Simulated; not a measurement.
**FH₃MoN₂O: one molecule under many settings**

Aim: run FH₃MoN₂O under a spread of inputs, and see what each costs and gives.

Computed with an electronic-structure code, Gaussian basis. Level: the settings change from run to run.

## Step 1: The relaxed structure

An earlier PBE0-D4 in a triple-zeta def2 set relaxation fixed the geometry. Mo takes a core potential in def2 sets; no spin-orbit term is included.

SMILES `[NH]=[Mo](=[NH])([OH])[F]`, 8 atoms, charge 0, spin multiplicity 1.

Atoms are counted from 1 here; the program's logs count them from 0.

Bond lengths: N1–Mo2 1.721 Å, N1–H6 1.011 Å, Mo2–N3 1.718 Å, Mo2–O4 1.884 Å, Mo2–F5 1.864 Å, N3–H7 1.010 Å, O4–H8 0.961 Å. Angles: Mo2–N1–H6 152.0°, N1–Mo2–N3 109.9°, N1–Mo2–O4 108.5°, N1–Mo2–F5 108.7°, N3–Mo2–O4 107.3°, N3–Mo2–F5 109.1°, O4–Mo2–F5 113.3°, Mo2–N3–H7 155.9°, Mo2–O4–H8 119.3°.

## Step 2: RPA/def2-TZVP

Set apart from the defaults: charge -1, multiplicity 2, restricted open-shell orbitals, a grid of angular degree 23, the search for lower states set to full.

in.yaml reads:

```yaml
crystal:
  periodic: [false, false, false]
  atoms:
    - {symbol: N, position_ang: [-1.054081, 0.892291, 0.551577]}
    - {symbol: Mo, position_ang: [0.084721, 0.044329, -0.421247]}
    - {symbol: N, position_ang: [1.636233, 0.099349, 0.314016]}
    - {symbol: O, position_ang: [-0.432362, -1.764925, -0.507026]}
    - {symbol: F, position_ang: [0.171868, 0.867235, -2.091219]}
    - {symbol: H, position_ang: [-1.299453, 1.446562, 1.361049]}
    - {symbol: H, position_ang: [2.317314, 0.365657, 1.010995]}
    - {symbol: H, position_ang: [-1.332140, -2.007498, -0.273945]}
basis:
  gaussian: {orbitals: def2-TZVP, final_grid: {core_spheres: 8, valence_spheres: 7, degree: 23}}
total_charge: -1
magnetization: {spin_polarized: false, initial_magnetization: 1}
hamiltonian: {xc: {name: HF}}
correlation: {method: rpa}
scf: {lower_state_search: full}
```

Command:

```console
dft run in.yaml --threads 4 --pin off --events-out ev --progress --plain --max-ram 10444MiB
```

The program printed, cut to the lines that bear on the results:

```text
Functional definition: HF
  name "HF"
  cite "Fock, Z. Phys. 61, 126 (1930) doi:10.1007/BF01340294"
  parent pbe
[...]
1322 factors; integrals over basis functions are off by at most 1.1e-3 eV
[...]
mean field -9595.61195280 eV, -352.6322351260 hartree, gradient 2.7e-6 eV, S^2 0.750000; 20 other end points of the search recorded, 0 dependent functions left out
[...]
4 core orbitals not correlated: weight in the atoms' cores, before any rotation towards them, 1.000 or more for the frozen orbitals, at most 0.000 for the correlated occupied ones
reference -9595.61195280 eV, -352.6322351260 hartree; 21, 20 occupied and 157, 158 virtual orbitals, 1322 factors
Total energy: -9636.11466516 eV, -354.1206823515 hartree
```

Wall time 23 s (4 threads of Intel Xeon 6975P-C, shared host); peak memory 0.47 GiB.

## Step 3: B97M-V/STO-3G

Options: a point charge of 1.00 e beside it.

Changes to in.yaml since step 2:

```diff
@@ -12,7 +12,4 @@
 basis:
-  gaussian: {orbitals: def2-TZVP, final_grid: {core_spheres: 8, valence_spheres: 7, degree: 23}}
-total_charge: -1
-magnetization: {spin_polarized: false, initial_magnetization: 1}
-hamiltonian: {xc: {name: HF}}
-correlation: {method: rpa}
-scf: {lower_state_search: full}
+  gaussian: {orbitals: STO-3G, point_charges: [{charge: 1.00, position_ang: [5.043, -0.198, -0.899]}]}
+hamiltonian: {xc: {name: B97M-V}}
+output: {forces: true}
```

The command is unchanged.

The program printed, cut to the lines that bear on the results:

```text
Functional definition: B97M-V
  name "B97M-V"
  cite "Mardirossian & Head-Gordon, J. Chem. Phys. 142, 074111 (2015) doi:10.1063/1.4907719"
  cite "Becke, J. Chem. Phys. 107, 8554 (1997) doi:10.1063/1.475007"
  cite "Vydrov & Van Voorhis, J. Chem. Phys. 133, 244103 (2010) doi:10.1063/1.3521275"
  # Of w^i u^j: cxij and so on, Table III.
[...]
  gx(w, u) = cx00 + cx01*u + cx02*u^2 + (cx10 + cx11*u)*w
  gss(w, u) = css00 + css02*u^2 + css10*w + (css32*w^3 + css42*w^4)*u^2
  gos(w, u) = cos00 + cos01*u + cos03*u^3 + cos10*w + cos32*w^3*u^2
[...]
      + integral(e_c_pw_mod_opposite_spin*gos(b97_w_opposite, b97_u_opposite)) + vv10(b, c)
655 factors; integrals over basis functions are off by at most 6.3e-4 eV
[...]
mean field -114834.62862571 eV, -4220.0947642879 hartree, gradient 5.9e-5 eV, S^2 0.000000; 0 other end points of the search recorded, 0 dependent functions left out
[...]
reference -114834.62865965 eV, -4220.0947655350 hartree; 38, 38 occupied and 12, 12 virtual orbitals, 655 factors
Total energy: -114834.62865965 eV, -4220.0947655350 hartree
Atom 0 at    -1.054081     0.892291     0.551577 Å, force     1.643349    -1.712854    -2.637372 eV/Å
Atom 1 at     0.084721     0.044329    -0.421247 Å, force    -1.388547     0.363203    -0.947045 eV/Å
Atom 2 at     1.636233     0.099349     0.314016 Å, force    -1.361661    -0.701150    -2.130806 eV/Å
Atom 3 at    -0.432362    -1.764925    -0.507026 Å, force     3.655124     1.879837    -0.920590 eV/Å
Atom 4 at     0.171868     0.867235    -2.091219 Å, force    -0.066029    -1.230650     2.474719 eV/Å
Atom 5 at    -1.299453     1.446562     1.361049 Å, force    -0.661379     1.172670     1.715253 eV/Å
Atom 6 at     2.317314     0.365657     1.010995 Å, force     1.169739     0.617779     1.649117 eV/Å
Atom 7 at    -1.332140    -2.007498    -0.273945 Å, force    -2.847714    -0.371082     0.801164 eV/Å
Dipole moment:    -0.442586     0.012758     0.242394 e Å
```

Wall time 1.5 s (4 threads of Intel Xeon 6975P-C, shared host).

Largest force 4.212 eV/Å, dipole 2.42 D.

## Step 4: r2SCAN/def2-TZVPP

Options: charge +1, multiplicity 2, atoms shaken by 0.03 Å, D3(BJ) with three-body dispersion, high accuracy.

in.yaml reads:

```yaml
crystal:
  periodic: [false, false, false]
  atoms:
    - {symbol: N, position_ang: [-1.081689, 0.985600, 0.588685]}
    - {symbol: Mo, position_ang: [0.122356, 0.055814, -0.454777]}
    - {symbol: N, position_ang: [1.683054, 0.115230, 0.329173]}
    - {symbol: O, position_ang: [-0.385531, -1.774879, -0.473211]}
    - {symbol: F, position_ang: [0.204765, 0.872120, -2.073501]}
    - {symbol: H, position_ang: [-1.253888, 1.410263, 1.376036]}
    - {symbol: H, position_ang: [2.286901, 0.328346, 1.013056]}
    - {symbol: H, position_ang: [-1.291339, -2.048274, -0.266606]}
basis:
  gaussian: {orbitals: def2-TZVPP}
total_charge: 1
magnetization: {spin_polarized: true, initial_magnetization: 1}
hamiltonian: {xc: {name: r2SCAN}, dispersion: d3bjatm}
accuracy: high
output: {forces: true}
```

The command is unchanged.

The program printed, cut to the lines that bear on the results:

```text
Functional definition: r2SCAN
  name "r2SCAN"
  cite "Furness, Kaplan, Ning, Perdew & Sun, J. Phys. Chem. Lett. 11, 8208 (2020) doi:10.1021/acs.jpclett.0c02405"
  cite "Furness, Kaplan, Ning, Perdew & Sun, J. Phys. Chem. Lett. 11, 9248 (2020) doi:10.1021/acs.jpclett.0c03077"
  parent r2scan
[...]
3831 factors; integrals over basis functions are off by at most 4.2e-8 eV
[...]
mean field -9643.03825797 eV, -354.3751196942 hartree, gradient 2.6e-8 eV, S^2 0.812506; 9 other end points of the search recorded, 0 dependent functions left out
[...]
reference -9643.03826126 eV, -354.3751198154 hartree; 24, 23 occupied and 198, 199 virtual orbitals, 3831 factors
Total energy: -9643.08658859 eV, -354.3768958119 hartree
Atom 0 at    -1.081689     0.985600     0.588685 Å, force     3.676857    -3.920190    -5.225983 eV/Å
Atom 1 at     0.122356     0.055814    -0.454777 Å, force    -0.573242    -1.779227    -0.512650 eV/Å
Atom 2 at     1.683054     0.115230     0.329173 Å, force    -5.130855     0.174719    -2.782558 eV/Å
Atom 3 at    -0.385531    -1.774879    -0.473211 Å, force     0.448198     1.896385    -0.019188 eV/Å
Atom 4 at     0.204765     0.872120    -2.073501 Å, force     0.076524    -0.190996     0.050993 eV/Å
Atom 5 at    -1.253888     1.410263     1.376036 Å, force    -2.052100     3.475609     5.468311 eV/Å
Atom 6 at     2.286901     0.328346     1.013056 Å, force     3.591672     0.527754     3.080637 eV/Å
Atom 7 at    -1.291339    -2.048274    -0.266606 Å, force    -0.037054    -0.184053    -0.059562 eV/Å
Dipole moment:    -0.246186     0.088735     0.801849 e Å
```

Wall time 29 s (4 threads of Intel Xeon 6975P-C, shared host); peak memory 1.6 GiB.

Largest force 7.497 eV/Å, ⟨S²⟩ 0.813.

## Step 5: PBE0/x2c-TZVPPall

Set apart from the defaults: atoms shaken by 0.08 Å.

in.yaml reads:

```yaml
crystal:
  periodic: [false, false, false]
  atoms:
    - {symbol: N, position_ang: [-1.127758, 0.949560, 0.442564]}
    - {symbol: Mo, position_ang: [0.025162, -0.056331, -0.543124]}
    - {symbol: N, position_ang: [1.571479, 0.235257, 0.456098]}
    - {symbol: O, position_ang: [-0.519321, -1.660821, -0.583617]}
    - {symbol: F, position_ang: [0.080558, 0.826546, -1.993562]}
    - {symbol: H, position_ang: [-1.255397, 1.569202, 1.265609]}
    - {symbol: H, position_ang: [2.250212, 0.382571, 1.008835]}
    - {symbol: H, position_ang: [-1.329845, -1.760003, -0.261982]}
basis:
  gaussian: {orbitals: x2c-TZVPPall}
hamiltonian: {xc: {name: PBE0}}
```

The command is unchanged.

The program printed:

```text
Functional definition: PBE0
  name "PBE0"
  cite "Adamo & Barone, J. Chem. Phys. 110, 6158 (1999) doi:10.1063/1.478522"
  cite "Perdew, Burke & Ernzerhof, Phys. Rev. Lett. 77, 3865 (1996) doi:10.1103/PhysRevLett.77.3865"
  parent pbe
  parameter a = 0.25
  parameter kappa = 0.804
  parameter beta = 0.06672455060314922
  exchange = (1 - a)*pbe_x(kappa = kappa, mu = beta*pi^2/3) + a*exact_x
  correlation = pbe_c(beta = beta)
1403 factors; their error is unknown
mean field evaluation 1: about -117924.5248 eV, gradient 1.2e2 eV
mean field evaluation 2: about -117663.5088 eV, gradient 3.7e2 eV
mean field evaluation 4: about -117946.8032 eV, gradient 4.4e1 eV
mean field evaluation 8: about -117950.1496 eV, gradient 9.7e-1 eV
mean field evaluation 16: about -117950.3261 eV, gradient 3.6e-4 eV
mean field -117950.32605421 eV, -4334.5945328898 hartree, gradient 3.3e-5 eV, S^2 0.000000; 0 other end points of the search recorded, 0 dependent functions left out
reference -117950.32611026 eV, -4334.5945349496 hartree; 38, 38 occupied and 207, 207 virtual orbitals, 1403 factors
Total energy: -117950.32611026 eV, -4334.5945349496 hartree
Relativity: scalar
```

It took 1.9 s on 4 threads of Intel Xeon 6975P-C, shared host; peak memory 0.57 GiB.

## Step 6: PBE0-DH/x2c-TZVPPall

in.yaml reads:

```yaml
crystal:
  periodic: [false, false, false]
  atoms:
    - {symbol: N, position_ang: [-1.054081, 0.892291, 0.551577]}
    - {symbol: Mo, position_ang: [0.084721, 0.044329, -0.421247]}
    - {symbol: N, position_ang: [1.636233, 0.099349, 0.314016]}
    - {symbol: O, position_ang: [-0.432362, -1.764925, -0.507026]}
    - {symbol: F, position_ang: [0.171868, 0.867235, -2.091219]}
    - {symbol: H, position_ang: [-1.299453, 1.446562, 1.361049]}
    - {symbol: H, position_ang: [2.317314, 0.365657, 1.010995]}
    - {symbol: H, position_ang: [-1.332140, -2.007498, -0.273945]}
basis:
  gaussian: {orbitals: x2c-TZVPPall}
hamiltonian: {xc: {name: PBE0-DH}}
output: {forces: true}
```

Same command.

The program printed, cut to the lines that bear on the results:

```text
Functional definition: PBE0-DH
  name "PBE0-DH"
  cite "Brémond & Adamo, J. Chem. Phys. 135, 024106 (2011) doi:10.1063/1.3604569"
  cite "Perdew, Burke & Ernzerhof, Phys. Rev. Lett. 77, 3865 (1996) doi:10.1103/PhysRevLett.77.3865"
[...]
1611 factors; integrals over basis functions are off by at most 7.8e-4 eV
[...]
mean field -117942.72517040 eV, -4334.3152055617 hartree, gradient 4.8e-6 eV, S^2 0.000000; 0 other end points of the search recorded, 0 dependent functions left out
18 core orbitals not correlated: weight in the atoms' cores, before any rotation towards them, 1.000 or more for the frozen orbitals, at most 0.000 for the correlated occupied ones
reference -117942.72520490 eV, -4334.3152068296 hartree; 20, 20 occupied and 207, 207 virtual orbitals, 1611 factors
second order -52.43553247 eV of doubles, -0.00000000 eV of singles
[...]
Total energy: -117949.27964646 eV, -4334.5560781141 hartree
Relativity: scalar
Atom 0 at    -1.054081     0.892291     0.551577 Å, force     0.071477     0.028382     0.063527 eV/Å
Atom 1 at     0.084721     0.044329    -0.421247 Å, force    -0.020797     0.025023    -0.043811 eV/Å
Atom 2 at     1.636233     0.099349     0.314016 Å, force    -0.022686     0.040029     0.056680 eV/Å
Atom 3 at    -0.432362    -1.764925    -0.507026 Å, force    -0.239606    -0.024511     0.084280 eV/Å
Atom 4 at     0.171868     0.867235    -2.091219 Å, force    -0.000953    -0.049985     0.123577 eV/Å
Atom 5 at    -1.299453     1.446562     1.361049 Å, force     0.037140    -0.083970    -0.117061 eV/Å
Atom 6 at     2.317314     0.365657     1.010995 Å, force    -0.103317    -0.033748    -0.095200 eV/Å
Atom 7 at    -1.332140    -2.007498    -0.273945 Å, force     0.278744     0.098780    -0.071992 eV/Å
Dipole moment:    -0.183022     0.041593     0.640403 e Å
```

Run time: 11 s. Hardware: 4 threads of Intel Xeon 6975P-C, shared host; peak memory 0.91 GiB.

Largest force 0.304 eV/Å, dipole 3.21 D.

## Step 7: PBE0/def2-mTZVP

This run has atoms shaken by 0.15 Å.

in.yaml reads:

```yaml
crystal:
  periodic: [false, false, false]
  atoms:
    - {symbol: N, position_ang: [-1.085994, 0.965999, 0.449999]}
    - {symbol: Mo, position_ang: [-0.010643, -0.088461, -0.351515]}
    - {symbol: N, position_ang: [1.713465, 0.115061, -0.028906]}
    - {symbol: O, position_ang: [-0.245999, -1.611558, -0.232572]}
    - {symbol: F, position_ang: [0.074175, 0.890437, -2.210527]}
    - {symbol: H, position_ang: [-1.089420, 1.646140, 1.242393]}
    - {symbol: H, position_ang: [2.041421, 0.447669, 1.234597]}
    - {symbol: H, position_ang: [-1.244423, -2.211800, -0.265344]}
basis:
  gaussian: {orbitals: def2-mTZVP}
hamiltonian: {xc: {name: PBE0}}
```

Launched as before.

The program printed:

```text
Functional definition: PBE0
  name "PBE0"
  cite "Adamo & Barone, J. Chem. Phys. 110, 6158 (1999) doi:10.1063/1.478522"
  cite "Perdew, Burke & Ernzerhof, Phys. Rev. Lett. 77, 3865 (1996) doi:10.1103/PhysRevLett.77.3865"
  parent pbe
  parameter a = 0.25
  parameter kappa = 0.804
  parameter beta = 0.06672455060314922
  exchange = (1 - a)*pbe_x(kappa = kappa, mu = beta*pi^2/3) + a*exact_x
  correlation = pbe_c(beta = beta)
1081 factors; their error is unknown
mean field evaluation 1: about -9617.9149 eV, gradient 1.1e2 eV
mean field evaluation 2: about -9474.5176 eV, gradient 2.7e2 eV
mean field evaluation 4: about -9638.0011 eV, gradient 2.7e1 eV
mean field evaluation 8: about -9639.2899 eV, gradient 7.5e-1 eV
mean field evaluation 16: about -9639.3705 eV, gradient 1.0e-3 eV
mean field -9639.37050157 eV, -354.2403321329 hartree, gradient 7.8e-5 eV, S^2 0.000000; 0 other end points of the search recorded, 0 dependent functions left out
reference -9639.37055510 eV, -354.2403340999 hartree; 24, 24 occupied and 99, 99 virtual orbitals, 1081 factors
Total energy: -9639.37055510 eV, -354.2403340999 hartree
```

Wall time 0.7 s (4 threads of Intel Xeon 6975P-C, shared host); peak memory 0.26 GiB.

## Step 8: LC-wPBE/x2c-TZVPPall

Options: relativity set to scalar, the search for lower states set to light.

in.yaml reads:

```yaml
crystal:
  periodic: [false, false, false]
  atoms:
    - {symbol: N, position_ang: [-1.054081, 0.892291, 0.551577]}
    - {symbol: Mo, position_ang: [0.084721, 0.044329, -0.421247]}
    - {symbol: N, position_ang: [1.636233, 0.099349, 0.314016]}
    - {symbol: O, position_ang: [-0.432362, -1.764925, -0.507026]}
    - {symbol: F, position_ang: [0.171868, 0.867235, -2.091219]}
    - {symbol: H, position_ang: [-1.299453, 1.446562, 1.361049]}
    - {symbol: H, position_ang: [2.317314, 0.365657, 1.010995]}
    - {symbol: H, position_ang: [-1.332140, -2.007498, -0.273945]}
basis:
  gaussian: {orbitals: x2c-TZVPPall}
hamiltonian: {xc: {name: LC-wPBE}, pseudopotentials: {relativity: scalar}}
scf: {lower_state_search: light}
```

Launched as before.

The program printed, cut to the lines that bear on the results:

```text
Functional definition: LC-wPBE
  name "LC-wPBE"
  cite "Vydrov & Scuseria, J. Chem. Phys. 125, 234109 (2006) doi:10.1063/1.2409292"
  cite "Heyd & Scuseria, J. Chem. Phys. 120, 7274 (2004) doi:10.1063/1.1668634"
  cite "Ernzerhof & Perdew, J. Chem. Phys. 109, 3313 (1998) doi:10.1063/1.476928"
  cite "Perdew, Burke & Ernzerhof, Phys. Rev. Lett. 77, 3865 (1996) doi:10.1103/PhysRevLett.77.3865"
  parent pbe
[...]
1325 factors; their error is unknown
359 factors; integrals over basis functions are off by at most 3.9e-5 eV
[...]
mean field -117954.14230913 eV, -4334.7347776714 hartree, gradient 5.2e-5 eV, S^2 0.000000; 0 other end points of the search recorded, 0 dependent functions left out
reference -117954.14230914 eV, -4334.7347776718 hartree; 38, 38 occupied and 207, 207 virtual orbitals, 1325 factors
Total energy: -117954.14230914 eV, -4334.7347776718 hartree
Relativity: scalar
```

Wall time 1.9 s (4 threads of Intel Xeon 6975P-C, shared host); peak memory 0.49 GiB.

## Step 9: r2SCAN/ANO-RCC-VTZP

This run has multiplicity 3, atoms shaken by 0.03 Å.

in.yaml reads:

```yaml
crystal:
  periodic: [false, false, false]
  atoms:
    - {symbol: N, position_ang: [-1.050223, 0.866276, 0.577115]}
    - {symbol: Mo, position_ang: [0.094238, -0.015057, -0.457896]}
    - {symbol: N, position_ang: [1.659040, 0.099240, 0.249469]}
    - {symbol: O, position_ang: [-0.402603, -1.779148, -0.515422]}
    - {symbol: F, position_ang: [0.186399, 0.902793, -2.138838]}
    - {symbol: H, position_ang: [-1.343161, 1.428623, 1.334607]}
    - {symbol: H, position_ang: [2.316743, 0.398799, 1.019083]}
    - {symbol: H, position_ang: [-1.309355, -2.012868, -0.269055]}
basis:
  gaussian: {orbitals: ANO-RCC-VTZP}
magnetization: {spin_polarized: true, initial_magnetization: 2}
hamiltonian: {xc: {name: r2SCAN}}
output: {forces: true}
```

Launched as before.

The program printed, cut to the lines that bear on the results:

```text
Functional definition: r2SCAN
  name "r2SCAN"
  cite "Furness, Kaplan, Ning, Perdew & Sun, J. Phys. Chem. Lett. 11, 8208 (2020) doi:10.1021/acs.jpclett.0c02405"
  cite "Furness, Kaplan, Ning, Perdew & Sun, J. Phys. Chem. Lett. 11, 9248 (2020) doi:10.1021/acs.jpclett.0c03077"
  parent r2scan
[...]
1667 factors; their error is unknown
[...]
mean field -117961.06828687 eV, -4334.9893026586 hartree, gradient 6.7e-6 eV, S^2 2.012316; 10 other end points of the search recorded, 0 dependent functions left out
[...]
reference -117961.06832160 eV, -4334.9893039348 hartree; 39, 37 occupied and 191, 193 virtual orbitals, 1667 factors
Total energy: -117961.06832160 eV, -4334.9893039348 hartree
Relativity: scalar
Atom 0 at    -1.050223     0.866276     0.577115 Å, force    -1.099098     0.957207     1.564703 eV/Å
Atom 1 at     0.094238    -0.015057    -0.457896 Å, force    -0.507684     0.139278    -5.337780 eV/Å
Atom 2 at     1.659040     0.099240     0.249469 Å, force     3.703866     1.014935     2.988495 eV/Å
Atom 3 at    -0.402603    -1.779148    -0.515422 Å, force    -1.069100    -2.062583     0.290868 eV/Å
Atom 4 at     0.186399     0.902793    -2.138838 Å, force    -0.030697    -0.123417     0.720655 eV/Å
Atom 5 at    -1.343161     1.428623     1.334607 Å, force    -0.620286     0.756696     0.771297 eV/Å
Atom 6 at     2.316743     0.398799     1.019083 Å, force    -0.732444    -0.543856    -1.001368 eV/Å
Atom 7 at    -1.309355    -2.012868    -0.269055 Å, force     0.355444    -0.138260     0.003130 eV/Å
Dipole moment:    -0.311971    -0.032728     0.666143 e Å
```

It took 44 s on 4 threads of Intel Xeon 6975P-C, shared host; peak memory 1.3 GiB.

Largest force 5.364 eV/Å, dipole 3.54 D, ⟨S²⟩ 2.012.

## Step 10: r2SCAN50/def2-TZVPD

Options: finite nuclei.

in.yaml reads:

```yaml
crystal:
  periodic: [false, false, false]
  atoms:
    - {symbol: N, position_ang: [-1.054081, 0.892291, 0.551577]}
    - {symbol: Mo, position_ang: [0.084721, 0.044329, -0.421247]}
    - {symbol: N, position_ang: [1.636233, 0.099349, 0.314016]}
    - {symbol: O, position_ang: [-0.432362, -1.764925, -0.507026]}
    - {symbol: F, position_ang: [0.171868, 0.867235, -2.091219]}
    - {symbol: H, position_ang: [-1.299453, 1.446562, 1.361049]}
    - {symbol: H, position_ang: [2.317314, 0.365657, 1.010995]}
    - {symbol: H, position_ang: [-1.332140, -2.007498, -0.273945]}
basis:
  gaussian: {orbitals: def2-TZVPD, nuclear_model: gaussian}
hamiltonian: {xc: {name: r2SCAN50}}
```

Launched as before.

The program printed, cut to the lines that bear on the results:

```text
Functional definition: r2SCAN50
  name "r2SCAN50"
  cite "Bursch, Neugebauer, Ehlert & Grimme, J. Chem. Phys. 156, 134105 (2022) doi:10.1063/5.0086040"
  cite "Furness, Kaplan, Ning, Perdew & Sun, J. Phys. Chem. Lett. 11, 8208 (2020) doi:10.1021/acs.jpclett.0c02405"
  cite "Furness, Kaplan, Ning, Perdew & Sun, J. Phys. Chem. Lett. 11, 9248 (2020) doi:10.1021/acs.jpclett.0c03077"
  parent r2scan
[...]
1394 factors; their error is unknown
[...]
mean field -9646.56556178 eV, -354.5047457185 hartree, gradient 8.6e-5 eV, S^2 0.000000; 0 other end points of the search recorded, 0 dependent functions left out
reference -9646.56557683 eV, -354.5047462716 hartree; 24, 24 occupied and 197, 197 virtual orbitals, 1394 factors
Total energy: -9646.56557683 eV, -354.5047462716 hartree
```

It took 2 s on 4 threads of Intel Xeon 6975P-C, shared host; peak memory 0.46 GiB.

## Step 11: The runs in one table

```
               level  charge  multiplicity               geometry  functions  energy (eV)   time
       RPA/def2-TZVP      -1             2                relaxed        182    -9636.115   23 s
       B97M-V/STO-3G       0             1  relaxed, point charge         50  -114834.629  1.5 s
   r2SCAN/def2-TZVPP       1             2                 shaken        222    -9643.087   29 s
   PBE0/x2c-TZVPPall       0             1                 shaken        245  -117950.326  1.9 s
PBE0-DH/x2c-TZVPPall       0             1                relaxed        245  -117949.280   11 s
     PBE0/def2-mTZVP       0             1                 shaken        123    -9639.371  0.7 s
LC-wPBE/x2c-TZVPPall       0             1                relaxed        245  -117954.142  1.9 s
 r2SCAN/ANO-RCC-VTZP       0             3                 shaken        230  -117961.068   44 s
 r2SCAN50/def2-TZVPD       0             1                relaxed        221    -9646.566    2 s
```

## Step 12: Summary of results

| quantity | value |
| --- | --- |
| runs | 9 |
| quickest | PBE0/def2-mTZVP, 0.7 s |
| slowest | r2SCAN/ANO-RCC-VTZP, 44 s |
| spread of total energies, same state and geometry | 108307.6 eV |

In words: r2SCAN/ANO-RCC-VTZP took 63 times as long as PBE0/def2-mTZVP. The jobs differ in tasks and options as well as level. Total energies at one charge and spin differ by 108308 eV between levels, so only differences within one level mean anything. Some of these runs are scalar-relativistic and others not, which shifts the totals of all-electron atoms past neon by several eV an atom and more; core potentials, where a basis has them, take the core out of the total altogether. At the PBE0-D4/def2-TZVP geometry and in the same state, the sound runs without point charges leave forces up to 0.30 eV/Å (PBE0-DH/x2c-TZVPPall).
